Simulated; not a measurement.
# YIr2Si2 (I4/mmm): equation of state, part 3 of 4

Aim: the bulk modulus of YIr2Si2 (I4/mmm) from energies at several volumes around the relaxed one, with shape and atoms relaxed at each.

DFT PBE, scalar-relativistic, plane waves, PAW. Spin polarisation is switched off on purpose; where the compound carries moments, volume, stiffness and gap are then not the real material's.

## (4) Scaling the volume by 0.960

The COD entry's cell or inner coordinates are ideal or old and differ from later refinements, so a difference from it is no clean test against experiment.

Input file input.yaml:

```yaml
crystal:
  lattice:
    - [-2.0129875918, 2.0129875918, 4.9194114373]
    - [2.0129875918, -2.0129875918, 4.9194114373]
    - [2.0129875918, 2.0129875918, -4.9194114373]
  atoms:
    - { symbol: "Y", position: [0.0, 0.0, 0.0] }
    - { symbol: Si, position: [0.3792398802, 0.3792398802, 0.0] }
    - { symbol: Si, position: [0.6207601198, 0.6207601198, 0.0] }
    - { symbol: Ir, position: [0.75, 0.25, 0.5] }
    - { symbol: Ir, position: [0.25, 0.75, 0.5] }
basis:
  ecutwfc: 420
  ecutrho_ratio: 4
kpoints:
  mp_grid: { grid: [14, 14, 14] }
hamiltonian:
  xc: pbe
scf:
  occupations: { method: gaussian, width: 0.05 }
output:
  forces: true
  stress: true
  eigenvalues: true
relax:
  f_tol: 0.01
  max_steps: 40
  cell: { stress_tol: 0.1, fix: [volume] }
```

Launch:

```
> dft run input.yaml --threads 1 --pin off --max-ram 2560MiB --backend cpu --events-out ev --progress --plain --runs-dir out
```

Output:

```text
Warning: RAYON_NUM_THREADS=1 ignored (pool sized by the plan → 1); use --threads N
Engine: dft, aarch64-unknown-linux-gnu
Pseudopotentials: kind: paw
Pseudopotential: Y, paw, valence charge 11, recommended cutoff 420 eV (normal), Y.paw
Pseudopotential: Si, paw, valence charge 4, recommended cutoff 420 eV (normal), Si.paw
Pseudopotential: Ir, paw, valence charge 17, recommended cutoff 420 eV (normal), Ir.paw
Functional definition: PBE
  parameter kappa = 0.804
  parameter beta = 0.06672455060314922
  exchange = pbe_x(kappa = kappa, mu = beta*pi^2/3)
  correlation = pbe_c(beta = beta)
Crystal: 5 atoms, lattice volume = 79.736 Å³
Basis set: ecut = 420 eV, 1581 PW (Γ), exchange–correlation on 80×80×80 points (8 copies of the dense FFT grid, shifted against one another)
Bands: 32, of which v1, the nominal top of the filled ones, is band 27 counted from 1 (26 counted from 0)
Symmetry: 16 space group operations
Space group: I4/mmm (ITA 139), of the structure as read, at distance tolerance 4.3e-5 Å
k-points: 244 of 2744
Non-local potential: Y, projectors of the file, l = 0: 3, l = 1: 2, l = 2: 2, l = 3: 1
Non-local potential: Si, projectors of the file, l = 0: 2, l = 1: 2, l = 2: 2
Non-local potential: Ir, projectors of the file, l = 0: 3, l = 1: 2, l = 2: 2, l = 3: 1
PAW form: soft (Blöchl's): semilocal exchange-correlation on the pseudo side does not see the compensation charge
PAW one-centre angular grid: Y, 590 points (default); XC on 64 Gauss nodes
PAW one-centre angular grid: Si, 110 points (default); XC on 64 Gauss nodes
PAW one-centre angular grid: Ir, 590 points (default); XC on 64 Gauss nodes
Initial density: superposition of atomic densities (neutral atoms: chi_scale 0, normalization atom), corrected by the library's trained network
Initial wavefunctions: pseudopotential atomic-orbital guess
Functional: x = pbe(κ = 0.804, μ = 0.2195149727645171), c = pbe(β = 0.06672455060314922)
SCF iter   1: F=—  HF=-28996.242188 eV  |F-HF|=—  |Δ(HF+E_count)|=         —  Δρ=3.09e-3  dr2=6.41e-3  ethr=1.77e-3  ⟨swp⟩=5.8  Hψ=31813  notcnv=0
preconditioner: auto → Kerker (q_TF=auto, 2.549 Å⁻¹)  [metal: Δε(μ)=0.012 eV  Ē_g=10.091 eV  σ=0.050 eV  W_gap=0.13  n_scr=22 (ndim 8)  ℏωp=24.6 eV  f_vac=0.000  D(μ)=2.36/eV (n_scr^D=14)]
SCF iter   2: F=—  HF=-28996.242526 eV  |F-HF|=—  |Δ(HF+E_count)|=   3.38e-4  Δρ=1.58e-3  dr2=1.46e-3  ethr=1.21e-5  ⟨swp⟩=2.3  Hψ=13578  notcnv=0
SCF iter   3: F=—  HF=-28996.242475 eV  |F-HF|=—  |Δ(HF+E_count)|=   5.03e-5  Δρ=3.44e-4  dr2=1.25e-4  ethr=2.76e-6  ⟨swp⟩=2.1  Hψ=10294  notcnv=0
SCF iter   4: F=—  HF=-28996.242449 eV  |F-HF|=—  |Δ(HF+E_count)|=   2.60e-5  Δρ=8.72e-5  dr2=1.20e-5  ethr=2.36e-7  ⟨swp⟩=2.0  Hψ=10548  notcnv=0
SCF iter   5: F=—  HF=-28996.242443 eV  |F-HF|=—  |Δ(HF+E_count)|=   6.14e-6  Δρ=1.66e-5  dr2=4.11e-7  ethr=2.27e-8  ⟨swp⟩=2.0  Hψ=11300  notcnv=0
SCF iter   6: F=-28996.242443 eV  HF=-28996.242443 eV  |F-HF|=8.91e-9  |Δ(HF+E_count)|=   2.56e-8  Δρ=3.59e-6  dr2=1.50e-8  ethr=1.89e-10  ⟨swp⟩=7.6  Hψ=30764  notcnv=0
SCF 1 converged in 6 iterations: F = -28996.242443 eV  dr2 = 1.50e-8
relax step   1: F+E_penalty+E_count = -28996.24244322 eV  Δ(F+E_penalty+E_count) = +0.000e0 eV  max|allowed force component| = 1.941e-1 eV/Å  Δτ_max = 0.0000 Å  P = +8.182 GPa  Ω = 79.736 Å³  fix = [volume]  reactions: volume +8.182 GPa  (6 SCF iters, dr2 threshold 1.00e-7 eV, accepted)
Basis set: ecut = 420 eV, 1605 PW (Γ), exchange–correlation on 80×80×80 points (8 copies of the dense FFT grid, shifted against one another)
Initial density: handed on by an earlier stage of this run
Initial wavefunctions: those handed on with the density
iter 1 solved again at ethr=2.90e-7 eV; its pass at ethr=3.10e-3 eV (dr2=1.54e-4 eV) is discarded
SCF iter   1: F=—  HF=-28996.243728 eV  |F-HF|=—  |Δ(HF+E_count)|=         —  Δρ=3.91e-4  dr2=1.62e-4  ethr=2.90e-7  ⟨swp⟩=2.0  Hψ=34697  notcnv=0
preconditioner: auto → Kerker (q_TF=auto, 2.549 Å⁻¹)  [metal: Δε(μ)=0.011 eV  Ē_g=10.078 eV  σ=0.050 eV  W_gap=0.13  n_scr=22 (ndim 8)  ℏωp=24.6 eV  f_vac=0.000  D(μ)=2.40/eV (n_scr^D=14)]
SCF iter   2: F=—  HF=-28996.243696 eV  |F-HF|=—  |Δ(HF+E_count)|=   3.20e-5  Δρ=2.15e-4  dr2=5.79e-5  ethr=2.90e-7  ⟨swp⟩=1.0  Hψ=7819  notcnv=0
SCF iter   3: F=—  HF=-28996.243680 eV  |F-HF|=—  |Δ(HF+E_count)|=   1.59e-5  Δρ=3.04e-5  dr2=2.09e-6  ethr=1.09e-7  ⟨swp⟩=2.0  Hψ=10906  notcnv=0
iter 4 did not close the SCF: its close was put off for the readings that it lacked (scf_convergence_deferred on its scf_iter line)
SCF iter   4: F=-28996.243680 eV  HF=-28996.243680 eV  |F-HF|=3.14e-8  |Δ(HF+E_count)|=   5.28e-7  Δρ=9.46e-6  dr2=6.09e-8  ethr=3.94e-9  ⟨swp⟩=2.0  Hψ=10974  notcnv=0
iter 5 did not close the SCF: its close was put off for the readings that it lacked (scf_convergence_deferred on its scf_iter line)
SCF iter   5: F=-28996.243680 eV  HF=-28996.243680 eV  |F-HF|=3.22e-9  |Δ(HF+E_count)|=   1.28e-8  Δρ=2.10e-6  dr2=5.34e-9  ethr=1.15e-10  ⟨swp⟩=2.0  Hψ=10920  notcnv=0
SCF iter   6: F=-28996.243680 eV  HF=-28996.243680 eV  |F-HF|=4.87e-10  |Δ(HF+E_count)|=  8.66e-10  Δρ=5.46e-7  dr2=5.97e-10  ethr=1.01e-11  ⟨swp⟩=1.0  Hψ=20170  notcnv=0
SCF 2 converged in 6 iterations: F = -28996.243680 eV  dr2 = 5.97e-10
relax step   2: F+E_penalty+E_count = -28996.24367984 eV  Δ(F+E_penalty+E_count) = -1.237e-3 eV  max|allowed force component| = 3.294e-2 eV/Å  Δτ_max = 0.0060 Å  P = +7.964 GPa  Ω = 79.736 Å³  energy of the carried Pulay correction = +2.778e-16 eV  fix = [volume]  reactions: volume +7.964 GPa  (6 SCF iters, dr2 threshold 5.00e-7 eV, accepted)
iter 1 solved again at ethr=1.18e-7 eV; its pass at ethr=3.10e-3 eV (dr2=6.25e-5 eV) is discarded
SCF iter   1: F=—  HF=-28996.243823 eV  |F-HF|=—  |Δ(HF+E_count)|=         —  Δρ=2.77e-4  dr2=7.17e-5  ethr=1.18e-7  ⟨swp⟩=3.0  Hψ=38366  notcnv=0
preconditioner: auto → Kerker (q_TF=auto, 2.549 Å⁻¹)  [metal: Δε(μ)=0.017 eV  Ē_g=10.076 eV  σ=0.050 eV  W_gap=0.18  n_scr=22 (ndim 8)  ℏωp=24.6 eV  f_vac=0.000  D(μ)=2.40/eV (n_scr^D=14)]
SCF iter   2: F=—  HF=-28996.243804 eV  |F-HF|=—  |Δ(HF+E_count)|=   1.88e-5  Δρ=1.60e-4  dr2=2.60e-5  ethr=1.18e-7  ⟨swp⟩=1.0  Hψ=7813  notcnv=0
SCF iter   3: F=—  HF=-28996.243795 eV  |F-HF|=—  |Δ(HF+E_count)|=   8.73e-6  Δρ=1.67e-5  dr2=3.46e-7  ethr=4.90e-8  ⟨swp⟩=2.0  Hψ=11226  notcnv=0
iter 4 did not close the SCF: its close was put off for the readings that it lacked (scf_convergence_deferred on its scf_iter line)
SCF iter   4: F=-28996.243795 eV  HF=-28996.243795 eV  |F-HF|=4.15e-10  |Δ(HF+E_count)|=   9.24e-8  Δρ=4.39e-6  dr2=1.03e-8  ethr=6.53e-10  ⟨swp⟩=2.0  Hψ=11306  notcnv=0
iter 5 did not close the SCF: its close was put off for the readings that it lacked (scf_convergence_deferred on its scf_iter line)
SCF iter   5: F=-28996.243795 eV  HF=-28996.243795 eV  |F-HF|=7.28e-11  |Δ(HF+E_count)|=   2.26e-9  Δρ=9.90e-7  dr2=7.65e-10  ethr=1.95e-11  ⟨swp⟩=2.2  Hψ=11738  notcnv=0
SCF iter   6: F=-28996.243795 eV  HF=-28996.243795 eV  |F-HF|=1.82e-11  |Δ(HF+E_count)|=  1.49e-10  Δρ=1.55e-7  dr2=2.80e-11  ethr=1.44e-12  ⟨swp⟩=1.0  Hψ=20397  notcnv=0
SCF 3 converged in 6 iterations: F = -28996.243795 eV  dr2 = 2.80e-11
relax step   3: F+E_penalty+E_count = -28996.24379531 eV  Δ(F+E_penalty+E_count) = -1.155e-4 eV  max|allowed force component| = 8.490e-3 eV/Å  Δτ_max = 0.0011 Å  P = +7.888 GPa  Ω = 79.736 Å³  energy of the carried Pulay correction = -1.126e-17 eV  fix = [volume]  reactions: volume +7.888 GPa  (6 SCF iters, dr2 threshold 2.41e-7 eV, accepted)
[... 12 lines left out ...]
relax step   4: F+E_penalty+E_count = -28996.24385635 eV  Δ(F+E_penalty+E_count) = -6.104e-5 eV  max|allowed force component| = 2.710e-5 eV/Å  Δτ_max = 0.0002 Å  P = +7.907 GPa  Ω = 79.736 Å³  energy of the carried Pulay correction = +3.604e-16 eV  fix = [volume]  reactions: volume +7.907 GPa  (6 SCF iters, dr2 threshold 9.67e-8 eV, accepted)
Initial wavefunctions: pseudopotential atomic-orbital guess (no wavefunctions were taken with the density)
iter 1 solved again at ethr=1.23e-7 eV; its pass at ethr=3.10e-3 eV (dr2=6.52e-5 eV) is discarded
SCF iter   1: F=—  HF=-28996.243863 eV  |F-HF|=—  |Δ(HF+E_count)|=         —  Δρ=1.35e-6  dr2=3.71e-10  ethr=1.23e-7  ⟨swp⟩=3.0  Hψ=51965  notcnv=0
eigensolver tolerance schedule: the retry pair's looser diagonalisation over-reported the residual by 175592.56 of it (diagonalisation noise at an unbounded share of the residual, at the tolerance the schedule requests for it); recorded, not acted on — ethr = c·dr2/N_el stays at c = 1.0e-1
SCF iter   2: F=—  HF=-28996.243859 eV  |F-HF|=—  |Δ(HF+E_count)|=   4.64e-6  Δρ=6.61e-7  dr2=5.94e-11  ethr=1.00e-12  ⟨swp⟩=4.0  Hψ=21085  notcnv=0
iter 3 did not close the SCF: its close was put off for the readings that it lacked (scf_convergence_deferred on its scf_iter line)
SCF iter   3: F=-28996.243859 eV  HF=-28996.243859 eV  |F-HF|=3.64e-12  |Δ(HF+E_count)|=  5.09e-11  Δρ=3.12e-7  dr2=1.68e-11  ethr=1.00e-12  ⟨swp⟩=1.0  Hψ=7808  notcnv=0
iter 4 did not close the SCF: its close was put off for the readings that it lacked (scf_convergence_deferred on its scf_iter line)
SCF iter   4: F=-28996.243859 eV  HF=-28996.243859 eV  |F-HF|=1.82e-11  |Δ(HF+E_count)|=  1.46e-11  Δρ=4.24e-8  dr2=1.45e-12  ethr=1.00e-12  ⟨swp⟩=1.0  Hψ=7808  notcnv=0
iter 5 did not close the SCF: its close was put off for the readings that it lacked (scf_convergence_deferred on its scf_iter line)
SCF iter   5: F=-28996.243859 eV  HF=-28996.243859 eV  |F-HF|=7.28e-12  |Δ(HF+E_count)|=  1.46e-11  Δρ=2.08e-8  dr2=4.28e-13  ethr=1.00e-12  ⟨swp⟩=1.0  Hψ=7808  notcnv=0
iter 6 did not close the SCF: its close was put off for the readings that it lacked (scf_convergence_deferred on its scf_iter line)
SCF iter   6: F=-28996.243859 eV  HF=-28996.243859 eV  |F-HF|=3.64e-12  |Δ(HF+E_count)|=  1.09e-11  Δρ=1.12e-8  dr2=1.16e-13  ethr=1.00e-12  ⟨swp⟩=1.0  Hψ=7808  notcnv=0
SCF iter   7: F=-28996.243859 eV  HF=-28996.243859 eV  |F-HF|=3.64e-12  |Δ(HF+E_count)|=  3.64e-12  Δρ=3.59e-9  dr2=1.21e-14  ethr=1.00e-12  ⟨swp⟩=1.0  Hψ=16634  notcnv=0
SCF 5 converged in 7 iterations: F = -28996.243859 eV  dr2 = 1.21e-14
relax step   5: F+E_penalty+E_count = -28996.24385878 eV  Δ(F+E_penalty+E_count) = -2.432e-6 eV  max|allowed force component| = 2.252e-5 eV/Å  Δτ_max = 0.0000 Å  P = +7.907 GPa  Ω = 79.736 Å³  fix = [volume]  reactions: volume +7.907 GPa  stress off target by 3.73e-3 GPa on what of the cell is left free  SCF on the basis re-selected at this cell (its energy is not comparable with the rows above)  (7 SCF iters)
basis re-selected at this cell: Δ(F+E_penalty+E_count) = -2.432e-6 eV, ΔP = -0.000 GPa vs the last step (what re-selecting the basis moved, of the pressure what is left beyond the Pulay correction that the steps carried, after the strain that the cell walked since its last selection, with what the two solves' SCF thresholds leave and, on support functions, any second-order correction that the steps lacked; it is no measure of the basis error at this ecutwfc). This SCF's stress stands 3.73e-3 GPa from its target on what of the cell is left free (relax.cell.stress_tol is 1.00e-1 GPa) and its largest allowed force component is 2.25e-5 eV/Å (relax.f_tol is 1.00e-2 eV/Å): within both
SCF converged after 7 iterations
Free energy (F): -28996.243859 eV
Harris-Foulkes:  -28996.243859 eV  (|F-HF|=3.64e-12)
Internal energy: -28996.240856 eV  (E = F + TS)
E sigma→0 (E₀):  -28996.242357 eV
Entropy (-TS):   -0.003003 eV (-0.601 meV/atom)
Fermi energy:    16.910469 eV
--- Per-component energies (eV) ---
  E_band       = -414.542712
  E_kinetic    = 1647.555107
  E_local      = -4280.453233  (includes V_loc(G=0)·N_el)
  E_nonlocal   = 245.020798
  E_hartree    = 1699.748457
  E_xc         = -827.391462
  E_vxc        = -903.167067  (∫ρ·V_xc dr)
  E_paw        = -22298.455089  (= ΣΔE_a)
  E_vpaw       = -522.995401  (= ΣTr[D̂ρ^β])
  E_aug_tail   = 0.000173  (compensation charges beyond the density's cutoff)
  E_ewald      = -5182.265607
  E_smearing   = -0.003003  (= −TS)
  E_closure    = 0.000000  (closes the sum)
  Σ components = -28996.243859   (vs F -28996.243859, Δ=0.00e0)
--- Forces (eV/Å), atoms counted from 1 ---
  atom   1  Y      0.00000000     0.00000000    -0.00000000
  atom   2  Si     0.00000000     0.00000000     0.00002252
  atom   3  Si     0.00000000     0.00000000    -0.00002252
  atom   4  Ir     0.00000000     0.00000000     0.00000000
  atom   5  Ir     0.00000000     0.00000000     0.00000000
  max |Σ_I F_I| component: 7.37e-18 eV/Å
--- Stress (GPa, compression-positive) ---
        7.908870       0.000000       0.000000
        0.000000       7.908870       0.000000
       -0.000000       0.000000       7.903268
  P = ⅓ Tr σ = 7.9070 GPa (79.070 kbar)
--- Band table (eV; the first three rows and the last of 244) ---
  k-point 0: bands = ["-75.4739", "-75.4507", "-32.5777", "-32.5777", "-32.3388", "-32.3388", "-32.3116", "-32.2573", "-25.4798", "-5.5323", "-5.5128", "-5.5128", "4.9226", "8.2298", "9.5922", "11.2770", "11.4642", "11.4642", "13.4455", "14.1372", "14.1372", "14.4607", "14.7248", "15.7858", "15.7858", "15.8411", "16.2432", "17.7183", "19.1854", "19.1854", "19.5771", "20.5826"]
  k-point 1: bands = ["-75.4733", "-75.4513", "-32.5793", "-32.5649", "-32.3524", "-32.3376", "-32.3102", "-32.2586", "-25.4792", "-5.5313", "-5.5202", "-5.5178", "5.0305", "8.2778", "9.6880", "11.1972", "11.5124", "11.5379", "13.1730", "13.8408", "14.4158", "14.4739", "14.7227", "15.5770", "15.7015", "15.7492", "16.1934", "17.8191", "18.3017", "19.4039", "20.0742", "20.8808"]
  k-point 2: bands = ["-75.4717", "-75.4529", "-32.5836", "-32.5290", "-32.3904", "-32.3344", "-32.3063", "-32.2623", "-25.4775", "-5.5398", "-5.5317", "-5.5286", "5.3367", "8.4097", "9.9123", "10.9902", "11.7160", "11.7502", "12.7893", "13.0884", "14.4609", "14.6501", "14.7773", "15.1537", "15.3560", "15.6756", "16.0805", "17.5242", "18.0117", "19.9673", "20.2860", "21.2911"]
  k-point 243: bands = ["-75.4739", "-75.4507", "-32.5777", "-32.5777", "-32.3387", "-32.3387", "-32.3123", "-32.2572", "-25.4777", "-5.5627", "-5.5092", "-5.5092", "6.1435", "6.5087", "9.9916", "11.3209", "11.4071", "11.4071", "12.5116", "13.1872", "13.6720", "13.6720", "15.9454", "16.4033", "16.4033", "16.5627", "17.7181", "18.7840", "19.1082", "20.5224", "20.6474", "20.6474"]
--- Relaxed structure (4 steps of the walk, 4 accepted, 1 SCFs on fresh bases) ---
  F+E_penalty+E_count = -28996.24385878 eV   max|allowed force component| = 2.252e-5 eV/Å   (the final SCF, on the basis selected at the relaxed cell)
  cell:  # Å, volume = 79.7362 Å³
    - [-2.013637724760467, 2.013637724760467, 4.91623533945735]
    - [2.013637724760467, -2.013637724760467, 4.91623533945735]
    - [2.013637724760467, 2.013637724760467, -4.91623533945735]
  atoms:
    - { symbol: Y, position: [-2.8651045804876485e-20, -2.86510458048765e-20, -1.1155878043951774e-35] }
    - { symbol: Si, position: [0.3799462232753041, 0.3799462232753041, 1.2344297423464547e-35] }
    - { symbol: Si, position: [0.6200537767246957, 0.6200537767246957, 3.070043794357162e-35] }
    - { symbol: Ir, position: [0.75, 0.24999999999999997, 0.5] }
    - { symbol: Ir, position: [0.24999999999999997, 0.75, 0.5] }
```

Run time: 3.4 min. Hardware: 1 thread of Arm Neoverse V1, shared host; peak memory 0.73 GiB.

How the relaxation went:

| step | energy from step 1 (meV/atom) | largest force component (eV/Å) | pressure (GPa) | volume (Å³/atom) |
| --- | --- | --- | --- | --- |
| 1 | 0.0 | 0.194 | 8.18 | 15.947 |
| 2 | -0.2 | 0.033 | 7.96 | 15.947 |
| 3 | -0.3 | 0.008 | 7.89 | 15.947 |
| 4 | -0.3 | 0.000 | 7.91 | 15.947 |
| 5 | -0.3 | 0.000 | 7.91 | 15.947 |

Step 1 is the start. Step 5 repeats the geometry before it on a plane-wave basis chosen anew for the final cell, which leaves the energy as it was.

In short: volume 15.947 Å³/atom, pressure 7.91 GPa, no gap.

(Continued in part 4 of 4.)
